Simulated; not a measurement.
# Nudged elastic band run: Al7N8, charge +1

The input (input.yaml):

```yaml
crystal:
  lattice:
    - [-3.11, -5.386678, 0.0]
    - [4.665, -2.693339, 0.0]
    - [0.0, 0.0, 4.98]
  atoms:
    - { symbol: Al, position: [0.50956442, 0.67631396, 0.00743238] }
    - { symbol: Al, position: [0.50494719, 0.33835825, 0.4946442] }
    - { symbol: "N", position: [0.50336714, 0.66870951, 0.37585299] }
    - { symbol: "N", position: [0.63511668, 0.39352949, 0.83702954] }
    - { symbol: Al, position: [0.25033383, 0.82575618, 0.50083624] }
    - { symbol: "N", position: [0.25035151, 0.16960133, 0.47882968] }
    - { symbol: "N", position: [0.25034065, 0.73751354, 0.85963741] }
    - { symbol: Al, position: [-0.00889351, 0.67630698, 0.00743129] }
    - { symbol: Al, position: [-0.00425548, 0.33835203, 0.49467485] }
    - { symbol: "N", position: [-0.00268885, 0.66870207, 0.37585145] }
    - { symbol: "N", position: [-0.1344956, 0.39356074, 0.83702728] }
    - { symbol: Al, position: [0.75036377, 0.13618765, 0.03464182] }
    - { symbol: Al, position: [0.75034293, 0.83146253, 0.50447644] }
    - { symbol: "N", position: [0.75034508, 0.15996588, 0.38548619] }
    - { symbol: "N", position: [0.75034264, 0.84780707, 0.87727963] }
total_charge: 1
basis:
  ecutwfc: 420.0
kpoints:
  mp_grid: { grid: [2, 3, 3] }
hamiltonian:
  xc: pbe
  dispersion: d3bj
  pseudopotentials: { kind: paw, paw: { folder: soft_1 } }
scf:
  occupations: { method: gaussian, width: 0.05 }
  lower_state_search: "off"
neb:
  images: 3
  f_tol: 0.05
  initial_path: idpp
  max_iterations: 58
  spring: 10.0
  final_atoms:
    - { symbol: Al, position: [0.5, 0.67061306, 0.00350861] }
    - { symbol: Al, position: [0.5, 0.36562914, 0.53366661] }
    - { symbol: "N", position: [0.5, 0.65397595, 0.37632061] }
    - { symbol: "N", position: [0.5, 0.34205416, 0.88454232] }
    - { symbol: Al, position: [0.2591996, 0.82549024, 0.50638789] }
    - { symbol: "N", position: [0.38478429, 0.10833289, 0.33604409] }
    - { symbol: "N", position: [0.2530585, 0.83337456, 0.87485171] }
    - { symbol: Al, position: [0.0, 0.67626724, -0.00031019] }
    - { symbol: Al, position: [0.25458148, 0.16367261, -0.00628014] }
    - { symbol: "N", position: [0.0, 0.76394669, 0.35859628] }
    - { symbol: "N", position: [0.0, 0.33243983, 0.97766866] }
    - { symbol: Al, position: [0.74541852, 0.16367261, -0.00628014] }
    - { symbol: Al, position: [0.7408004, 0.82549024, 0.50638789] }
    - { symbol: "N", position: [0.61521571, 0.10833289, 0.33604409] }
    - { symbol: "N", position: [0.7469415, 0.83337456, 0.87485171] }
  order_check: true
```

Run as:

```bash
$ dft run input.yaml --threads 1 --pin off --max-ram 3072MiB --backend cpu --events-out ev --progress --plain --runs-dir out
```

Output, in part (warnings, iteration lines):

```
NEB end point (image 4): max|allowed force component| = 8.233e-3 eV/Å (the criterion of neb.relax_end_points is 1.000e-2)
NEB iter   1: max|band force component| = 3.280e0 eV/Å  barrier→ = 6.4596 eV  barrier← = 6.4596 eV  Δτ_max = 0.1414 Å  (59 SCF iters)
NEB iter   2: max|band force component| = 2.059e0 eV/Å  barrier→ = 5.6360 eV  barrier← = 5.6360 eV  Δτ_max = 0.2000 Å  (31 SCF iters)
NEB iter   3: max|band force component| = 2.143e0 eV/Å  barrier→ = 4.8696 eV  barrier← = 4.8696 eV  Δτ_max = 0.0958 Å  (30 SCF iters)
NEB iter   4: max|band force component| = 2.391e0 eV/Å  barrier→ = 4.6966 eV  barrier← = 4.6966 eV  Δτ_max = 0.0506 Å  (29 SCF iters)
NEB iter   5: max|band force component| = 8.669e-1 eV/Å  barrier→ = 4.4384 eV  barrier← = 4.4384 eV  Δτ_max = 0.0970 Å  (27 SCF iters)
NEB iter   6: max|band force component| = 8.935e-1 eV/Å  barrier→ = 4.1827 eV  barrier← = 4.1827 eV  Δτ_max = 0.0973 Å  (29 SCF iters)
NEB iter   7: max|band force component| = 8.379e-1 eV/Å  barrier→ = 4.0023 eV  barrier← = 4.0023 eV  Δτ_max = 0.0988 Å  (28 SCF iters)
NEB iter   8: max|band force component| = 8.184e-1 eV/Å  barrier→ = 3.9549 eV  barrier← = 3.9549 eV  Δτ_max = 0.1015 Å  (28 SCF iters)
[... lines left out ...]
NEB iter  58: max|band force component| = 3.912e-1 eV/Å  barrier→ = 3.8798 eV  barrier← = 3.8798 eV  CI = image 1  Δτ_max = 0.0791 Å  (23 SCF iters)
Error: NEB band did not converge after 58 iterations, 1 of which met `neb.f_tol` and sent the band, or an image, back on the path (`neb.climbing`): max|band force component| = 3.91e-1 eV/Å (threshold 5.0e-2); raise `neb.max_iterations` in a new run, which can start from the last band evaluated …
```

The run ended unconverged. The band force fell under the threshold earlier too, but the program's further tests of the path sent the band on. The band didn't meet its force threshold, so its energies are provisional: the largest band force was still 0.39 eV/Å, and over the last iterations the top moved between 3.88 and 4.00 eV. Neighbouring images lie up to 2.1 Å apart, so the band is torn or far too coarse. Limits of this set-up: coarse k mesh, charged cell in a uniform background, uncorrected.

Final band (atoms are numbered from 1 in the order of the input):

```tsv
image	path coordinate (Å)	energy (eV)	N4–N11 (Å)	Al9–N10 (Å)	Al9–N14 (Å)
0	0.00	0.00	1.43	1.88	1.88
1	2.12	3.88	3.13	2.25	1.86
2	3.81	3.26	3.16	1.88	2.41
3	5.50	1.32	3.18	2.90	3.03
4	7.19	0.00	3.14	3.23	2.83
```

Run time: 27 min on 1 thread of Arm Neoverse V2 (shared host), peak memory 0.51 GiB.
